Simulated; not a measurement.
# CoSn2: a test of stability by relaxation

The task, for CoSn2: break the symmetry and see whether a relaxation comes back and disturb the structure and relax it again.

Computed with an electronic-structure code (DFT PBEsol, scalar-relativistic, plane waves, PAW, unless a step's input says otherwise).

1 further run of the same task is left out (set aside as unsound or not needed).

### 1 The system as given

It takes space group I4/mcm (No. 140, tetragonal). The conventional cell has a = 6.280 Å, b = 6.280 Å, c = 5.398 Å, α = 90.00°, β = 90.00°, γ = 90.00°. Co (site symmetry 422) is surrounded by 2 Co at 2.70 Å and 8 Sn at 2.70 Å. Sn (site symmetry m2m) is surrounded by 4 Co at 2.70 Å and 3 Sn at 2.95 to 3.08 Å.

Structure file:

```cif
data_structure
_symmetry_space_group_name_H-M 'I4/mcm'
_symmetry_Int_Tables_number 140
_cell_length_a 6.2796
_cell_length_b 6.2796
_cell_length_c 5.3975
_cell_angle_alpha 90.000
_cell_angle_beta 90.000
_cell_angle_gamma 90.000
_cell_volume 212.84
loop_
_atom_site_label
_atom_site_type_symbol
_atom_site_symmetry_multiplicity
_atom_site_Wyckoff_symbol
_atom_site_fract_x
_atom_site_fract_y
_atom_site_fract_z
_atom_site_occupancy
Co1 Co 4 a 0.00000 0.00000 0.25000 1
Sn1 Sn 8 h 0.16633 0.66633 0.00000 1
```

This cell was relaxed beforehand with the same method: volume 17.74 Å³/atom, gap on the mesh none (metal).

### 2 The reference: the undisturbed cell on the scan's mesh

The input, input.yaml:

```yaml
crystal:
  lattice:
    - [-3.1397850674, 3.1397850674, 2.698758283]
    - [3.1397850674, -3.1397850674, 2.698758283]
    - [3.1397850674, 3.1397850674, -2.698758283]
  atoms:
    - { symbol: Co, position: [0.25, 0.25, 0.0] }
    - { symbol: Co, position: [0.75, 0.75, 0.0] }
    - { symbol: Sn, position: [0.6663276314, 0.1663276314, 0.8326552628] }
    - { symbol: Sn, position: [0.1663276314, 0.3336723686, 0.5] }
    - { symbol: Sn, position: [0.3336723686, 0.8336723686, 0.1673447372] }
    - { symbol: Sn, position: [0.8336723686, 0.6663276314, 0.5] }
basis:
  ecutwfc: 420
kpoints:
  mp_grid: { grid: [8, 8, 8] }
hamiltonian:
  xc: pbesol
scf:
  occupations: { method: gaussian, width: 0.15 }
output:
  forces: true
  stress: true
  eigenvalues: true
```

Run with:

```
> dft run input.yaml --threads 2 --pin off --max-ram 5120MiB --backend cpu --events-out ev --progress --plain --runs-dir out
```

The program printed, shortened:

```text
Warning: RAYON_NUM_THREADS=2 ignored (pool sized by the plan → 2); use --threads N
[...]
Pseudopotentials: kind: paw
Pseudopotential: Co, paw, valence charge 17, recommended cutoff 420 eV (normal), Co.paw
Pseudopotential: Sn, paw, valence charge 14, recommended cutoff 420 eV (normal), Sn.paw
Functional definition: PBEsol
[...]
Crystal: 6 atoms, lattice volume = 106.420 Å³
Basis set: ecut = 420 eV, 2073 PW (Γ), exchange–correlation on 72×72×72 points (8 copies of the dense FFT grid, shifted against one another)
Bands: 54, of which v1, the nominal top of the filled ones, is band 45 counted from 1 (44 counted from 0)
Symmetry: 16 space group operations
Space group: I4/mcm (ITA 140), of the structure as read, at distance tolerance 4.7e-5 Å
k-points: 59 of 512
[...]
SCF iter   1: F=—  HF=-33985.859404 eV  |F-HF|=—  |Δ(HF+E_count)|=         —  Δρ=9.48e-3  dr2=4.77e-2  ethr=1.77e-3  ⟨swp⟩=7.3  Hψ=12843  notcnv=0  defer=1
[...]
SCF iter   7: F=-33985.851763 eV  HF=-33985.851763 eV  |F-HF|=1.47e-8  |Δ(HF+E_count)|=   5.40e-8  Δρ=6.07e-6  dr2=2.10e-8  ethr=1.11e-10  ⟨swp⟩=9.3  Hψ=14069  notcnv=0
[...]
SCF converged after 7 iterations
Free energy (F): -33985.851763 eV
[...]
E sigma→0 (E₀):  -33985.834146 eV
Entropy (-TS):   -0.035235 eV (-5.872 meV/atom)
Fermi energy:    15.404053 eV
[...]
--- Forces (eV/Å), atoms counted from 1 ---
  atom   1  Co    -0.00000000     0.00000000     0.00000000
  atom   2  Co    -0.00000000     0.00000000     0.00000000
  atom   3  Sn    -0.00087547    -0.00087547     0.00000000
  atom   4  Sn     0.00087547    -0.00087547     0.00000000
  atom   5  Sn     0.00087547     0.00087547     0.00000000
  atom   6  Sn    -0.00087547     0.00087547     0.00000000
[...]
--- Stress (GPa, compression-positive) ---
       -0.010057       0.000000       0.000000
        0.000000      -0.010057       0.000000
       -0.000000       0.000000       0.082568
  P = ⅓ Tr σ = 0.0208 GPa (0.208 kbar)
--- Band table (eV; the first three rows and the last of 59) ---
[...]
```

Wall time 12 s (2 threads of Arm Neoverse V1, shared host); peak memory 0.5 GiB.

The reference gives a free energy of -33985.8518 eV, pressure 0.02 GPa, largest force 0.001 eV/Å and gap on the mesh none (metal).

### 3 The disturbance

Atom 6 moved 0.75 Å. Displacements in the unstrained cell, with the mean shift removed:

```csv
atom,ux (Å),uy (Å),uz (Å)
Co1,-0.035,0.042,-0.112
Co2,-0.035,0.042,-0.112
Sn3,-0.035,0.042,-0.112
Sn4,-0.035,0.042,-0.112
Sn5,-0.035,0.042,-0.112
Sn6,0.176,-0.209,0.562
```

### 4 The disturbed cell, one point

The input, input.yaml:

```yaml
crystal:
  lattice:
    - [-3.1397850674, 3.1397850674, 2.698758283]
    - [3.1397850674, -3.1397850674, 2.698758283]
    - [3.1397850674, 3.1397850674, -2.698758283]
  atoms:
    - { symbol: Co, position: [0.2358102655, 0.2235650623, 0.0010459913] }
    - { symbol: Co, position: [0.7358102655, 0.7235650623, 0.0010459913] }
    - { symbol: Sn, position: [0.6521378969, 0.1398926937, 0.8337012541] }
    - { symbol: Sn, position: [0.1521378969, 0.3072374309, 0.5010459913] }
    - { symbol: Sn, position: [0.3194826341, 0.8072374309, 0.1683907285] }
    - { symbol: Sn, position: [0.9046210411, 0.7985023198, 0.4947700434] }
basis:
  ecutwfc: 420
kpoints:
  mp_grid: { grid: [8, 8, 8] }
hamiltonian:
  xc: pbesol
scf:
  occupations: { method: gaussian, width: 0.15 }
output:
  forces: true
  stress: true
  eigenvalues: true
```

Run with:

```
> dft run input.yaml --threads 2 --pin off --max-ram 5120MiB --backend cpu --events-out ev --progress --plain --runs-dir out
```

The program printed, shortened:

```text
Warning: RAYON_NUM_THREADS=2 ignored (pool sized by the plan → 2); use --threads N
[...]
Pseudopotentials: kind: paw
Pseudopotential: Co, paw, valence charge 17, recommended cutoff 420 eV (normal), Co.paw
Pseudopotential: Sn, paw, valence charge 14, recommended cutoff 420 eV (normal), Sn.paw
Functional definition: PBEsol
[...]
Crystal: 6 atoms, lattice volume = 106.420 Å³
Basis set: ecut = 420 eV, 2073 PW (Γ), exchange–correlation on 72×72×72 points (8 copies of the dense FFT grid, shifted against one another)
Bands: 54, of which v1, the nominal top of the filled ones, is band 45 counted from 1 (44 counted from 0)
Symmetry: 1 space group operations
Space group: P1 (ITA 1), of the structure as read, at distance tolerance 4.7e-5 Å
k-points: 260 of 512 (time reversal used)
[...]
SCF iter   1: F=—  HF=-33983.037998 eV  |F-HF|=—  |Δ(HF+E_count)|=         —  Δρ=1.15e-2  dr2=7.32e-2  ethr=1.77e-3  ⟨swp⟩=7.4  Hψ=60073  notcnv=0  defer=3
[...]
SCF iter   7: F=-33983.026234 eV  HF=-33983.026235 eV  |F-HF|=4.96e-8  |Δ(HF+E_count)|=   1.04e-7  Δρ=8.26e-6  dr2=7.41e-8  ethr=1.11e-10  ⟨swp⟩=9.5  Hψ=61986  notcnv=0
[...]
SCF converged after 7 iterations
Free energy (F): -33983.026234 eV
[...]
E sigma→0 (E₀):  -33983.007096 eV
Entropy (-TS):   -0.038276 eV (-6.379 meV/atom)
Fermi energy:    15.407018 eV
[...]
--- Forces (eV/Å), atoms counted from 1 ---
  atom   1  Co     0.94463327     0.63365729     0.50143662
  atom   2  Co    -0.90439877    -1.34270462     0.66174506
  atom   3  Sn     0.52421768     0.22965103     0.25323341
  atom   4  Sn     2.75233172    -2.63217154     6.79411568
  atom   5  Sn    -0.25487858    -0.59656956     0.28387935
  atom   6  Sn    -3.06193004     3.70816112    -8.49444990
[...]
--- Stress (GPa, compression-positive) ---
        8.795247       1.577627       5.654758
        1.577627       8.934705      -6.046292
        5.654757      -6.046293      18.709661
  P = ⅓ Tr σ = 12.1465 GPa (121.465 kbar)
--- Band table (eV; the first three rows and the last of 260) ---
[...]
```

It took 84 s on 2 threads of Arm Neoverse V1, shared host; peak memory 1.1 GiB.

### 5 Relaxing from there

input.yaml, as its differences from that of step 4:

```diff
@@ -24 +24,5 @@
   eigenvalues: true
+relax:
+  adjacent_minimum: "off"
+  f_tol: 0.01
+  max_steps: 80
```

Run with:

```
> dft run input.yaml --threads 2 --pin off --max-ram 5120MiB --backend cpu --events-out ev --progress --plain --runs-dir out
```

The program printed, shortened:

```text
Warning: output.stress: scf.convergence.dr2_threshold = 1e-7 eV (the SCF's general default) is looser than the 6e-10 eV advised for a printed stress (1e-10 eV for each atom of the cell: 6). What an SCF threshold leaves in a stress goes as its square root, and in the free energy as the [...]
Warning: RAYON_NUM_THREADS=2 ignored (pool sized by the plan → 2); use --threads N
[...]
Pseudopotentials: kind: paw
Pseudopotential: Co, paw, valence charge 17, recommended cutoff 420 eV (normal), Co.paw
Pseudopotential: Sn, paw, valence charge 14, recommended cutoff 420 eV (normal), Sn.paw
Functional definition: PBEsol
[...]
Crystal: 6 atoms, lattice volume = 106.420 Å³
Basis set: ecut = 420 eV, 2073 PW (Γ), exchange–correlation on 72×72×72 points (8 copies of the dense FFT grid, shifted against one another)
Bands: 54, of which v1, the nominal top of the filled ones, is band 45 counted from 1 (44 counted from 0)
Symmetry: 1 space group operations
Space group: P1 (ITA 1), of the structure as read, at distance tolerance 4.7e-5 Å
[...]
  atom   3  Sn     0.00426941     0.00259024     0.00151624
  atom   4  Sn    -0.00581028     0.00662265    -0.00069534
  atom   5  Sn    -0.00372546    -0.00386284     0.00135169
  atom   6  Sn     0.00492291    -0.00462789    -0.00315351
[...]
--- Stress (GPa, compression-positive) ---
       -0.009683      -0.001126       0.000733
       -0.001126      -0.009707      -0.000883
        0.000733      -0.000883       0.068949
  P = ⅓ Tr σ = 0.0165 GPa (0.165 kbar)
--- Band table (eV; the first three rows and the last of 260) ---
[...]
--- Relaxed structure (6 steps of the walk, 6 accepted, 0 SCFs on fresh bases) ---
  F+E_penalty+E_count = -33985.85175371 eV   max|allowed force component| = 6.623e-3 eV/Å
  atoms:
    - { symbol: Co, position: [0.24999229361304434, 0.24996520750011783, -1.3957288479633934e-5] }
    - { symbol: Co, position: [0.7499954670939597, 0.7499774210891088, 1.3392760612661218e-5] }
    - { symbol: Sn, position: [0.6662210318036367, 0.16618381035733637, 0.8325200609730428] }
    - { symbol: Sn, position: [0.16625935457668164, 0.3338345573463448, 0.4999881914156665] }
    - { symbol: Sn, position: [0.33369340172124723, 0.8336930236123843, 0.16749807784216364] }
    - { symbol: Sn, position: [0.8338384511914305, 0.666345979994708, 0.4999942341969942] }
```

It took 8.8 min on 2 threads of Arm Neoverse V1, shared host; peak memory 1.1 GiB.

Step by step:

| step | energy from step 1 (eV/cell) | largest force component (eV/Å) |
| --- | --- | --- |
| 1 | 0.0000 | 8.4944 |
| 2 | -1.9398 | 3.4670 |
| 3 | -2.5866 | 1.5144 |
| 4 | -2.8197 | 0.2351 |
| 5 | -2.8255 | 0.0066 |
| 6 | -2.8255 | 0.0066 |

Step 1 is the start.

### 6 The disturbance

All Co atoms moved 0.8 Å in one direction. Displacements in the unstrained cell, with the mean shift removed:

```csv
atom,ux (Å),uy (Å),uz (Å)
Co1,0.499,0.048,-0.183
Co2,0.499,0.048,-0.183
Sn3,-0.249,-0.024,0.092
Sn4,-0.249,-0.024,0.092
Sn5,-0.249,-0.024,0.092
Sn6,-0.249,-0.024,0.092
```

### 7 Single point of the disturbed structure

The input, input.yaml:

```yaml
crystal:
  lattice:
    - [-3.1397850674, 3.1397850674, 2.698758283]
    - [3.1397850674, -3.1397850674, 2.698758283]
    - [3.1397850674, 3.1397850674, -2.698758283]
  atoms:
    - { symbol: Co, position: [0.2236506733, 0.2954530124, 0.0869966061] }
    - { symbol: Co, position: [0.7236506733, 0.7954530124, 0.0869966061] }
    - { symbol: Sn, position: [0.6795022947, 0.1436011252, 0.7891569597] }
    - { symbol: Sn, position: [0.1795022947, 0.3109458624, 0.4565016969] }
    - { symbol: Sn, position: [0.3468470319, 0.8109458624, 0.1238464341] }
    - { symbol: Sn, position: [0.8468470319, 0.6436011252, 0.4565016969] }
basis:
  ecutwfc: 420
kpoints:
  mp_grid: { grid: [8, 8, 8] }
hamiltonian:
  xc: pbesol
scf:
  occupations: { method: gaussian, width: 0.15 }
output:
  forces: true
  stress: true
  eigenvalues: true
```

Run with:

```
> dft run input.yaml --threads 2 --pin off --max-ram 5120MiB --backend cpu --events-out ev --progress --plain --runs-dir out
```

The program printed, shortened:

```text
Warning: RAYON_NUM_THREADS=2 ignored (pool sized by the plan → 2); use --threads N
[...]
Pseudopotentials: kind: paw
Pseudopotential: Co, paw, valence charge 17, recommended cutoff 420 eV (normal), Co.paw
Pseudopotential: Sn, paw, valence charge 14, recommended cutoff 420 eV (normal), Sn.paw
Functional definition: PBEsol
[...]
Crystal: 6 atoms, lattice volume = 106.420 Å³
Basis set: ecut = 420 eV, 2073 PW (Γ), exchange–correlation on 72×72×72 points (8 copies of the dense FFT grid, shifted against one another)
Bands: 54, of which v1, the nominal top of the filled ones, is band 45 counted from 1 (44 counted from 0)
Symmetry: 1 space group operations
Space group: P1 (ITA 1), of the structure as read, at distance tolerance 4.7e-5 Å
k-points: 260 of 512 (time reversal used)
[...]
SCF iter   1: F=—  HF=-33980.613813 eV  |F-HF|=—  |Δ(HF+E_count)|=         —  Δρ=1.63e-2  dr2=2.01e-1  ethr=1.77e-3  ⟨swp⟩=7.7  Hψ=58709  notcnv=0  defer=3
[...]
SCF iter   8: F=-33980.594732 eV  HF=-33980.594732 eV  |F-HF|=1.05e-8  |Δ(HF+E_count)|=   9.04e-9  Δρ=4.85e-6  dr2=2.00e-8  ethr=1.11e-10  ⟨swp⟩=9.0  Hψ=52935  notcnv=0
[...]
SCF converged after 8 iterations
Free energy (F): -33980.594732 eV
[...]
E sigma→0 (E₀):  -33980.577338 eV
Entropy (-TS):   -0.034789 eV (-5.798 meV/atom)
Fermi energy:    15.331105 eV
[...]
--- Forces (eV/Å), atoms counted from 1 ---
  atom   1  Co    -8.85001817    -3.81219804     5.05450096
  atom   2  Co    -7.15888542     1.40942896     3.60756809
  atom   3  Sn     0.73083628    -0.54559646    -0.38526124
  atom   4  Sn     8.50027203     6.35317846    -4.35881896
  atom   5  Sn     5.93890903    -5.16269679    -3.09724401
  atom   6  Sn     0.83878926     1.75787793    -0.82071463
[...]
--- Stress (GPa, compression-positive) ---
       31.224026       3.156637     -16.194948
        3.156637      25.845167      -2.407268
      -16.194945      -2.407267      24.839943
  P = ⅓ Tr σ = 27.3030 GPa (273.030 kbar)
--- Band table (eV; the first three rows and the last of 260) ---
[...]
```

It took 84 s on 2 threads of Arm Neoverse V1, shared host; peak memory 1.1 GiB.

### 8 Relaxing from there

input.yaml, as its differences from that of step 7:

```diff
@@ -24 +24,5 @@
   eigenvalues: true
+relax:
+  adjacent_minimum: "off"
+  f_tol: 0.01
+  max_steps: 80
```

Run with:

```
> dft run input.yaml --threads 2 --pin off --max-ram 5120MiB --backend cpu --events-out ev --progress --plain --runs-dir out
```

The program printed, shortened:

```text
Warning: output.stress: scf.convergence.dr2_threshold = 1e-7 eV (the SCF's general default) is looser than the 6e-10 eV advised for a printed stress (1e-10 eV for each atom of the cell: 6). What an SCF threshold leaves in a stress goes as its square root, and in the free energy as the [...]
Warning: RAYON_NUM_THREADS=2 ignored (pool sized by the plan → 2); use --threads N
[...]
Pseudopotentials: kind: paw
Pseudopotential: Co, paw, valence charge 17, recommended cutoff 420 eV (normal), Co.paw
Pseudopotential: Sn, paw, valence charge 14, recommended cutoff 420 eV (normal), Sn.paw
Functional definition: PBEsol
[...]
Crystal: 6 atoms, lattice volume = 106.420 Å³
Basis set: ecut = 420 eV, 2073 PW (Γ), exchange–correlation on 72×72×72 points (8 copies of the dense FFT grid, shifted against one another)
Bands: 54, of which v1, the nominal top of the filled ones, is band 45 counted from 1 (44 counted from 0)
Symmetry: 1 space group operations
Space group: P1 (ITA 1), of the structure as read, at distance tolerance 4.7e-5 Å
[...]
  atom   3  Sn     0.00090358     0.00149021    -0.00012224
  atom   4  Sn    -0.00068710     0.00112114    -0.00053891
  atom   5  Sn    -0.00116441    -0.00108821    -0.00005828
  atom   6  Sn     0.00108186    -0.00131216     0.00054054
[...]
--- Stress (GPa, compression-positive) ---
       -0.009859       0.000067      -0.000453
        0.000067      -0.009830       0.000406
       -0.000453       0.000406       0.077634
  P = ⅓ Tr σ = 0.0193 GPa (0.193 kbar)
--- Band table (eV; the first three rows and the last of 260) ---
[...]
--- Relaxed structure (6 steps of the walk, 6 accepted, 0 SCFs on fresh bases) ---
  F+E_penalty+E_count = -33985.85176314 eV   max|allowed force component| = 1.490e-3 eV/Å
  atoms:
    - { symbol: Co, position: [0.25001710762131835, 0.2500109270987061, 2.4558648028837603e-5] }
    - { symbol: Co, position: [0.7499780099680439, 0.7499883602432504, -1.7538951368914648e-5] }
    - { symbol: Sn, position: [0.6662943462923989, 0.1663061804062213, 0.8325901852045565] }
    - { symbol: Sn, position: [0.16630225581086577, 0.33369906394906945, 0.4999876340130954] }
    - { symbol: Sn, position: [0.33370407877297636, 0.8337035621792008, 0.16740456851546712] }
    - { symbol: Sn, position: [0.8337042013343966, 0.6662919061235518, 0.5000105923702208] }
```

Run time: 9.2 min. Hardware: 2 threads of Arm Neoverse V1, shared host; peak memory 1.2 GiB.

The steps of the relaxation:

| step | energy from step 1 (eV/cell) | largest force component (eV/Å) |
| --- | --- | --- |
| 1 | 0.0000 | 8.8501 |
| 2 | -3.9254 | 2.6250 |
| 3 | -4.9031 | 1.2729 |
| 4 | -5.2568 | 0.0359 |
| 5 | -5.2568 | 0.0358 |
| 6 | -5.2570 | 0.0015 |

Step 1 is the start.

### 9 Summary of results

| quantity | value |
| --- | --- |
| cost of the disturbance (test of stability by relaxation, step 3) | 470.9 meV/atom |
| end of the relaxation, from the reference (test of stability by relaxation, step 3) | +0.0 meV/atom |
| final space group (test of stability by relaxation, step 3) | I4/mcm (tolerance 0.05 Å; reference I4/mcm) |
| cost of the disturbance (test of stability by relaxation, step 6) | 876.2 meV/atom |
| end of the relaxation, from the reference (test of stability by relaxation, step 6) | +0.0 meV/atom |
| final space group (test of stability by relaxation, step 6) | I4/mcm (tolerance 0.05 Å; reference I4/mcm) |

Test of stability by relaxation, step 3: the relaxation returns to the undisturbed structure, within 1.5 meV/atom: a sign of a true local minimum against this disturbance. Test of stability by relaxation, step 6: it comes back to the reference (within 1.5 meV/atom), so the structure resists this disturbance. The final runs have no spin polarisation, so no magnetic state was tried and one may lie lower.
